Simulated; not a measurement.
# RuSb2 (Sb2Ru-type): bands and what follows from them

What do the bands of RuSb2 (Sb2Ru-type) imply? The runs give effective masses.

Computed with an electronic-structure code (DFT r²SCAN, scalar-relativistic, plane waves, PAW, unless a step's input says otherwise).

2 further runs of the same task are left out: 2 set aside as unsound or not needed.

## Step 1: The starting structure

It takes space group Pnnm (No. 58, orthorhombic). The conventional cell has a = 5.951 Å, b = 6.674 Å, c = 3.179 Å, α = 90.00°, β = 90.00°, γ = 90.00°. Sb (site symmetry m) is surrounded by 3 Ru at 2.63 to 2.65 Å and 1 Sb at 2.86 Å. Around Ru (site symmetry 2/m) lie 6 Sb at 2.63 to 2.65 Å.

Structure file:

```cif
data_structure
_symmetry_space_group_name_H-M 'Pnnm'
_symmetry_Int_Tables_number 58
_cell_length_a 5.9514
_cell_length_b 6.6743
_cell_length_c 3.1790
_cell_angle_alpha 90.000
_cell_angle_beta 90.000
_cell_angle_gamma 90.000
_cell_volume 126.27
loop_
_atom_site_label
_atom_site_type_symbol
_atom_site_symmetry_multiplicity
_atom_site_Wyckoff_symbol
_atom_site_fract_x
_atom_site_fract_y
_atom_site_fract_z
_atom_site_occupancy
Sb1 Sb 4 g 0.18120 0.35900 0.00000 1
Ru1 Ru 2 a 0.00000 0.00000 0.00000 1
```

The cell is the deposited one, not relaxed. An earlier run on this cell at r²SCAN gave 2.74 GPa at 21.046 Å³/atom (6×4×10 mesh), gap on the mesh 0.17 eV.

## Step 2: Bands on a fine mesh

input.yaml

```yaml
crystal:
  lattice:
    - [5.951399641, 0.0, 0.0]
    - [0.0, 6.6742995973, 0.0]
    - [0.0, 0.0, 3.1789998082]
  atoms:
    - { symbol: Sb, position: [0.1812, 0.359, 0.0] }
    - { symbol: Sb, position: [0.8188, 0.641, 0.0] }
    - { symbol: Sb, position: [0.6812, 0.141, 0.5] }
    - { symbol: Sb, position: [0.3188, 0.859, 0.5] }
    - { symbol: Ru, position: [0.0, 0.0, 0.0] }
    - { symbol: Ru, position: [0.5, 0.5, 0.5] }
basis:
  ecutwfc: 500
  ecutrho_ratio: 4
kpoints:
  mp_grid: { grid: [6, 4, 10] }
hamiltonian:
  xc: r2scan
scf:
  occupations: { method: gaussian, width: 0.05 }
output:
  forces: true
  stress: true
  eigenvalues: true
  eigenstates:
    nscf_kmesh: { grid: [8, 8, 14] }
    de_dk: true
    e_range: [-2.5, 2.672872056683]
  write_density: true
  write_potential: true
  elf: true
  volumetric_format: npy
```

Started as:

```sh
$ dft run input.yaml --threads 8 --pin off --max-ram 15360MiB --backend cpu --events-out ev --progress --plain --runs-dir out
```

Standard output, cut to the lines that bear on the results:

```text
Warning: RAYON_NUM_THREADS=8 ignored (pool sized by the plan → 8); use --threads N
[...]
Pseudopotentials: kind: paw
Pseudopotential: Sb, paw, valence charge 15, recommended cutoff 500 eV (meta_gga), Sb.paw
Pseudopotential: Ru, paw, valence charge 16, recommended cutoff 500 eV (meta_gga), Ru.paw
Functional definition: r2SCAN
[...]
Crystal: 6 atoms, lattice volume = 126.274 Å³
Basis set: ecut = 500 eV, 3203 PW (Γ), exchange–correlation on 180×200×96 points (64 copies of the dense FFT grid, shifted against one another)
Bands: 56, of which v1, the nominal top of the filled ones, is band 46 counted from 1 (45 counted from 0)
Symmetry: 8 space group operations
Space group: Pnnm (ITA 58), of the structure as read, at distance tolerance 5.0e-5 Å
k-points: 72 of 240
[...]
SCF iter   1: F=—  HF=-37779.523930 eV  |F-HF|=—  |Δ(HF+E_count)|=         —  Δρ=7.58e-3  dr2=2.94e-2  dr2_τ=5.33e-2  ethr=1.77e-3  ⟨swp⟩=6.7  Hψ=15452  notcnv=0  defer=19
[...]
SCF iter  10: F=-37779.599421 eV  HF=-37779.599421 eV  |F-HF|=7.28e-12  |Δ(HF+E_count)|=  5.82e-11  Δρ=9.52e-8  dr2=8.68e-12  dr2_τ=8.36e-13  ethr=1.00e-12  ⟨swp⟩=10.9  Hψ=23069  notcnv=0
[...]
NSCF: frozen V_eff on 200 k-points
SCF converged after 10 iterations
Free energy (F): -37779.599421 eV
[...]
E sigma→0 (E₀):  -37779.599409 eV
Entropy (-TS):   -0.000024 eV (-0.004 meV/atom)
Fermi energy:    14.590078 eV
[...]
--- Forces (eV/Å), atoms counted from 1 ---
  atom   1  Sb     0.04694462    -0.03420098    -0.00000000
  atom   2  Sb    -0.04694462     0.03420098     0.00000000
  atom   3  Sb     0.04694462     0.03420098    -0.00000000
  atom   4  Sb    -0.04694462    -0.03420098     0.00000000
  atom   5  Ru    -0.00000000     0.00000000    -0.00000000
  atom   6  Ru    -0.00000000    -0.00000000    -0.00000000
[...]
--- Stress (GPa, compression-positive) ---
        2.621761       0.000000       0.000000
        0.000000       2.676900       0.000000
        0.000000       0.000000       2.926600
  P = ⅓ Tr σ = 2.7418 GPa (27.418 kbar)
--- Band table (eV; the first three rows and the last of 72) ---
[...]
--- Fermi surface from the table of eigenstates not read: on its mesh, or on one of the eight of every second point, the electrons fill whole bands (an insulator's do; a metal wants a denser output.eigenstates.nscf_kmesh) ---
```

Run time: 48 s. Hardware: 8 threads of Intel Xeon at 2.50GHz (Skylake/Cascade Lake), shared host; peak memory 1.7 GiB.

This gives: volume 21.046 Å³/atom, pressure 2.74 GPa, mesh gap 0.17 eV.

Density in a lattice plane of the grid's cell (edges 5.95 and 6.67 Å, at 0.000 of the third edge), which holds Sb and Ru.

Ten even steps from '0' (0.05 e/Å³) to '9' (21.10 e/Å³):
```
4310000000000000000013
1100000000000000000001
0000000000000000000000
0000000000000000000000
0000000000000000000000
0000000000000000124210
0000000000000000269620
0000000000000000146410
0000000000000000011100
0000000000000000000000
0001110000000000000000
0014641000000000000000
0026962000000000000000
0012421000000000000000
0000000000000000000000
0000000000000000000000
0000000000000000000000
1100000000000000000001
4310000000000000000013
4420000000000000000024
```
Columns run along the first of these edges and rows up along the second, over one cell in 22 and 20 even steps from the bottom left corner. Atoms in the plane (fractional): Sb at (0.18, 0.36), Sb at (0.82, 0.64), Ru at (0.00, 0.00).

ELF in the same plane.

Ten even steps from ' ' (0.00) to '@' (0.76):
```
**%%##==--==++++==::..    ....::------++%%##
####++----++****==--..      ..::====----==++
--------==****++==::..      ..--**##**++--::
==------======----::..    ..--++++**********
**++--::::::::::..........--======------++**
++++::..    ............--======::      ::==
++++--..      ......::::==++++--..      ..--
**##++--::::::::::::----++**++==..      ..==
%%%%##++====++++========++****++--::..::--++
@@%%++======++****++======++****++======++%%
%%++--::..::--++****++========++++====++##%%
**==..      ..==++**++----::::::::::::--++##
++--..      ..--++++==::::......      ..--++
++==::      ::======--............    ..::++
****++------======--..........::::::::::--++
==**********++++--..    ..::----======------
--::--++**##**--..      ..::==++****==------
##++==----====::..      ..--==****++----++##
**##%%++------::....    ..::==++++==--==##%%
..++%%**----====--....  ....--====----**%%++
```
Columns run along the first of these edges and rows up along the second, over one cell in 22 and 20 even steps from the bottom left corner. Atoms in the plane (fractional): Sb at (0.18, 0.36), Sb at (0.82, 0.64), Ru at (0.00, 0.00).

Both are smooth fields of the valence electrons: close to the nuclei they are not physical.

Outside the cores ELF peaks at 0.76 on the Sb–Sb line, 1.4 Å from Sb; 0.58 beside Sb, off the lines to its neighbours, 1.2 Å from Sb.

## Step 3: Levels about the band edges

input.yaml: that of step 2 with these lines changed.

```diff
@@ -26,8 +26,34 @@
   eigenstates:
-    nscf_kmesh: { grid: [8, 8, 14] }
+    kpoints:
+      - [-0.5, -0.5, -0.5]
+      - [-0.488633664, -0.5, -0.5]
+      - [-0.511366336, -0.5, -0.5]
+      - [-0.5, -0.487253027, -0.5]
+      - [-0.5, -0.512746973, -0.5]
+      - [-0.5, -0.5, -0.493928558]
+      - [-0.5, -0.5, -0.506071442]
+      - [-0.491962787, -0.490986529, -0.5]
+      - [-0.508037213, -0.509013471, -0.5]
+      - [-0.491962787, -0.5, -0.495706842]
+      - [-0.508037213, -0.5, -0.504293158]
+      - [-0.5, -0.490986529, -0.495706842]
+      - [-0.5, -0.509013471, -0.504293158]
+      - [-0.493437643, -0.492640532, -0.496494651]
+      - [-0.506562357, -0.507359468, -0.503505349]
+      - [0.0, 0.0, 0.285714286]
+      - [0.011366336, 0.0, 0.285714286]
+      - [-0.011366336, 0.0, 0.285714286]
+      - [0.0, 0.012746973, 0.285714286]
+      - [0.0, -0.012746973, 0.285714286]
+      - [0.0, 0.0, 0.291785728]
+      - [0.0, 0.0, 0.279642843]
+      - [0.008037213, 0.009013471, 0.285714286]
+      - [-0.008037213, -0.009013471, 0.285714286]
+      - [0.008037213, 0.0, 0.290007444]
+      - [-0.008037213, 0.0, 0.281421128]
+      - [0.0, 0.009013471, 0.290007444]
+      - [0.0, -0.009013471, 0.281421128]
+      - [0.006562357, 0.007359468, 0.289219635]
+      - [-0.006562357, -0.007359468, 0.282208937]
     de_dk: true
-    e_range: [-2.5, 2.672872056683]
-  write_density: true
-  write_potential: true
-  elf: true
-  volumetric_format: npy
+    e_range: [-0.686447633364, 0.6752438302816]
```

Started as:

```sh
$ dft run input.yaml --threads 8 --pin off --max-ram 15360MiB --backend cpu --events-out ev --progress --plain --runs-dir out
```

Standard output, cut to the lines that bear on the results:

```text
Warning: RAYON_NUM_THREADS=8 ignored (pool sized by the plan → 8); use --threads N
[...]
[... 4 set-up lines as earlier in the session ...]
[...]
Crystal: 6 atoms, lattice volume = 126.274 Å³
Basis set: ecut = 500 eV, 3203 PW (Γ), exchange–correlation on 180×200×96 points (64 copies of the dense FFT grid, shifted against one another)
Bands: 56, of which v1, the nominal top of the filled ones, is band 46 counted from 1 (45 counted from 0)
[... 2 set-up lines as earlier in the session ...]
k-points: 72 of 240
[...]
SCF iter  10: F=-37779.599421 eV  HF=-37779.599421 eV  |F-HF|=7.28e-12  |Δ(HF+E_count)|=  5.82e-11  Δρ=9.52e-8  dr2=8.68e-12  dr2_τ=8.36e-13  ethr=1.00e-12  ⟨swp⟩=10.9  Hψ=23069  notcnv=0
[...]
NSCF: frozen V_eff on 30 k-points
SCF converged after 10 iterations
Free energy (F): -37779.599421 eV
[...]
E sigma→0 (E₀):  -37779.599409 eV
Entropy (-TS):   -0.000024 eV (-0.004 meV/atom)
Fermi energy:    14.590078 eV
[...]
--- Forces (eV/Å), atoms counted from 1 ---
  atom   1  Sb     0.04694462    -0.03420098    -0.00000000
  atom   2  Sb    -0.04694462     0.03420098     0.00000000
  atom   3  Sb     0.04694462     0.03420098    -0.00000000
  atom   4  Sb    -0.04694462    -0.03420098     0.00000000
  atom   5  Ru    -0.00000000     0.00000000    -0.00000000
  atom   6  Ru    -0.00000000    -0.00000000    -0.00000000
[...]
--- Stress (GPa, compression-positive) ---
        2.621761       0.000000       0.000000
        0.000000       2.676900       0.000000
        0.000000       0.000000       2.926600
  P = ⅓ Tr σ = 2.7418 GPa (27.418 kbar)
--- Band table (eV; the first three rows and the last of 72) ---
[...]
```

Run time: 28 s. Hardware: 8 threads of Intel Xeon at 2.50GHz (Skylake/Cascade Lake), shared host; peak memory 1.3 GiB.

In short: volume 21.046 Å³/atom, pressure 2.74 GPa, gap on the mesh 0.17 eV.

## Step 4: Levels about the band edges

input.yaml: that of step 3 with these lines changed.

```diff
@@ -42,17 +42,17 @@
       - [-0.506562357, -0.507359468, -0.503505349]
-      - [0.0, 0.0, 0.285714286]
-      - [0.011366336, 0.0, 0.285714286]
-      - [-0.011366336, 0.0, 0.285714286]
-      - [0.0, 0.012746973, 0.285714286]
-      - [0.0, -0.012746973, 0.285714286]
-      - [0.0, 0.0, 0.291785728]
-      - [0.0, 0.0, 0.279642843]
-      - [0.008037213, 0.009013471, 0.285714286]
-      - [-0.008037213, -0.009013471, 0.285714286]
-      - [0.008037213, 0.0, 0.290007444]
-      - [-0.008037213, 0.0, 0.281421128]
-      - [0.0, 0.009013471, 0.290007444]
-      - [0.0, -0.009013471, 0.281421128]
-      - [0.006562357, 0.007359468, 0.289219635]
-      - [-0.006562357, -0.007359468, 0.282208937]
+      - [-5.274e-06, 9.123e-06, 0.27673651]
+      - [0.011361062, 9.123e-06, 0.27673651]
+      - [-0.01137161, 9.123e-06, 0.27673651]
+      - [-5.274e-06, 0.012756096, 0.27673651]
+      - [-5.274e-06, -0.01273785, 0.27673651]
+      - [-5.274e-06, 9.123e-06, 0.282807952]
+      - [-5.274e-06, 9.123e-06, 0.270665067]
+      - [0.00803194, 0.009022594, 0.27673651]
+      - [-0.008042487, -0.009004348, 0.27673651]
+      - [0.00803194, 9.123e-06, 0.281029668]
+      - [-0.008042487, 9.123e-06, 0.272443351]
+      - [-5.274e-06, 0.009022594, 0.281029668]
+      - [-5.274e-06, -0.009004348, 0.272443351]
+      - [0.006557083, 0.007368592, 0.280241858]
+      - [-0.006567631, -0.007350345, 0.273231161]
     de_dk: true
```

Started as:

```sh
$ dft run input.yaml --threads 8 --pin off --max-ram 15360MiB --backend cpu --events-out ev --progress --plain --runs-dir out
```

Standard output, cut to the lines that bear on the results:

```text
Warning: RAYON_NUM_THREADS=8 ignored (pool sized by the plan → 8); use --threads N
[...]
[... 4 set-up lines as earlier in the session ...]
[...]
Crystal: 6 atoms, lattice volume = 126.274 Å³
Basis set: ecut = 500 eV, 3203 PW (Γ), exchange–correlation on 180×200×96 points (64 copies of the dense FFT grid, shifted against one another)
Bands: 56, of which v1, the nominal top of the filled ones, is band 46 counted from 1 (45 counted from 0)
[... 2 set-up lines as earlier in the session ...]
k-points: 72 of 240
[...]
SCF iter  10: F=-37779.599421 eV  HF=-37779.599421 eV  |F-HF|=7.28e-12  |Δ(HF+E_count)|=  5.82e-11  Δρ=9.52e-8  dr2=8.68e-12  dr2_τ=8.36e-13  ethr=1.00e-12  ⟨swp⟩=10.9  Hψ=23069  notcnv=0
[...]
NSCF: frozen V_eff on 30 k-points
SCF converged after 10 iterations
Free energy (F): -37779.599421 eV
[...]
E sigma→0 (E₀):  -37779.599409 eV
Entropy (-TS):   -0.000024 eV (-0.004 meV/atom)
Fermi energy:    14.590078 eV
[...]
--- Forces (eV/Å), atoms counted from 1 ---
  atom   1  Sb     0.04694462    -0.03420098    -0.00000000
  atom   2  Sb    -0.04694462     0.03420098     0.00000000
  atom   3  Sb     0.04694462     0.03420098    -0.00000000
  atom   4  Sb    -0.04694462    -0.03420098     0.00000000
  atom   5  Ru    -0.00000000     0.00000000    -0.00000000
  atom   6  Ru    -0.00000000    -0.00000000    -0.00000000
[...]
--- Stress (GPa, compression-positive) ---
        2.621761       0.000000       0.000000
        0.000000       2.676900       0.000000
        0.000000       0.000000       2.926600
  P = ⅓ Tr σ = 2.7418 GPa (27.418 kbar)
--- Band table (eV; the first three rows and the last of 72) ---
[...]
```

Wall time 28 s (8 threads of Intel Xeon at 2.50GHz (Skylake/Cascade Lake), shared host); peak memory 1.3 GiB.

Result: volume 21.046 Å³/atom, pressure 2.74 GPa, gap on the mesh 0.17 eV.

## Step 5: Masses at the band edges

Effective masses from the curvatures, in electron masses (holes for the valence edge):

| edge | band from the edge | degeneracy | x | y | z | [110] | [111] |
| --- | --- | --- | --- | --- | --- | --- | --- |
| valence | 1 | 2 | 0.33 | 0.32 | 0.60 | 0.37 | 0.43 |
| valence | 2 | 2 | 0.33 | 0.32 | 0.60 | 0.29 | 0.35 |
| conduction | 1 | 1 | 0.45 | 1.71 | 0.55 | 0.72 | 0.65 |

The edges lie at k = (-0.50, -0.50, -0.50) and (0.00, 0.00, 0.28).

## Step 6: What came out

| quantity | value |
| --- | --- |
| mass at the valence edge, x y z | 0.33 0.32 0.60 |
| mass at the conduction edge, x y z | 0.45 1.71 0.55 |

Electrons are heavier than the top holes: the harmonic means over x, y and z are 0.65 and 0.38.
